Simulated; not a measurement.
**NiO: a relaxation**

Aim: relax the cell and atoms of NiO.

Method: DFT PBE+U, scalar-relativistic, plane waves, PAW.

4 further runs of the same task are left out: 4 set aside as unsound or not needed.

## 1. The system as given

The structure is cubic, space group Fm-3m (No. 225). Conventional cell: a = 4.183 Å, b = 4.183 Å, c = 4.183 Å, α = 90.00°, β = 90.00°, γ = 90.00°. Around Ni (site symmetry m-3m) lie 6 O at 2.09 Å. Around O (site symmetry m-3m) lie 6 Ni at 2.09 Å.

Coordinates:

```
Ni O
1.0
     0.00000    2.09131    2.09131
     2.09131    0.00000    2.09131
     2.09131    2.09131    0.00000
Ni O
1 1
Direct
  0.00000 0.00000 0.00000
  0.50000 0.50000 0.50000
```

The structure comes from the Crystallography Open Database.

(A quick probe on a coarse mesh, which set the mesh and smearing, is not shown.)

## 3. A loose first relaxation

Contents of input.yaml:

```yaml
crystal:
  lattice:
    - [0.0, 2.09131, 2.09131]
    - [2.09131, 0.0, 2.09131]
    - [2.09131, 2.09131, 0.0]
  atoms:
    - { symbol: Ni, position: [0.0, 0.0, 0.0], spin: 1.89 }
    - { symbol: O, position: [0.5, 0.5, 0.5], spin: 0.22 }
basis:
  ecutwfc: 420
kpoints:
  mp_grid: { grid: [8, 8, 8] }
hamiltonian:
  xc: pbe
  hubbard: { sites: [{ species: Ni, l: d, u_eff: 6.2 }] }
scf:
  occupations: { method: gaussian, width: 0.1 }
output:
  forces: true
  stress: true
  eigenvalues: true
  populations: true
magnetization:
  spin_polarized: true
relax:
  adjacent_minimum: "off"
  f_tol: 0.05
  max_steps: 80
  cell: { stress_tol: 0.5 }
```

Started as:

```console
> dft run input.yaml --threads 1 --pin off --max-ram 2560MiB --backend cpu --events-out ev --progress --plain --runs-dir out
```

Further runs follow: the relaxation.

Q: Predict the outcome of this session. Wanted: relaxed cell; volume; total moment; gap on the mesh.

**Answer**, as computed:

```
                   quantity                                                                      value
relaxed cell (conventional)  a = 4.267 Å, b = 4.267 Å, c = 4.267 Å, α = 90.00°, β = 90.00°, γ = 90.00°
       space group (0.01 Å)                                                            Fm-3m (No. 225)
                     volume                                                               9.71 Å³/atom
               total moment                                                               2.00 μB/cell
            gap on the mesh                                                                    1.94 eV
```

The cell grew by 6.2 % in volume on relaxing. A change this large, from a start under high stress, points beyond the functional: the entry may be disordered, lack atoms or hold sites in another order than in this ordered cell, or the electronic state differs. Against the measured lattice constant a of NiO, 4.1801 Å (300 K; ceramic; “Structural, optical and electronic properties of Ni1−xCoxO in the complete composition range”, 2020, pmc:9058517), the calculated 4.267 Å is off by +2.1 %. 2 values of this kind are on record in papers (4.176 to 4.1801 Å); this one was drawn at random among those near their median, those with a stated uncertainty first. That is the cell relaxed with PBE+U, without thermal expansion or zero-point motion. Other magnetic orders or occupations could lie lower; they were not searched in full.

**Sources of the measured values.**

“Structural, optical and electronic properties of Ni1−xCoxO in the complete composition range”, 2020, pmc:9058517 reports, for a ceramic of NiO at 300 K: lattice constant a 4.1801 ± 0.0003 Å.

Wall time of the runs with 2 atoms in the input: PBE+U single point, 2.5 s; PBE+U cell relaxation (2 runs), 10 to 14 s each. They ran on one thread of AMD EPYC 7R43 (Zen 3). Each time covers all that its run computed. The hosts were shared with other jobs. The program was a development build.
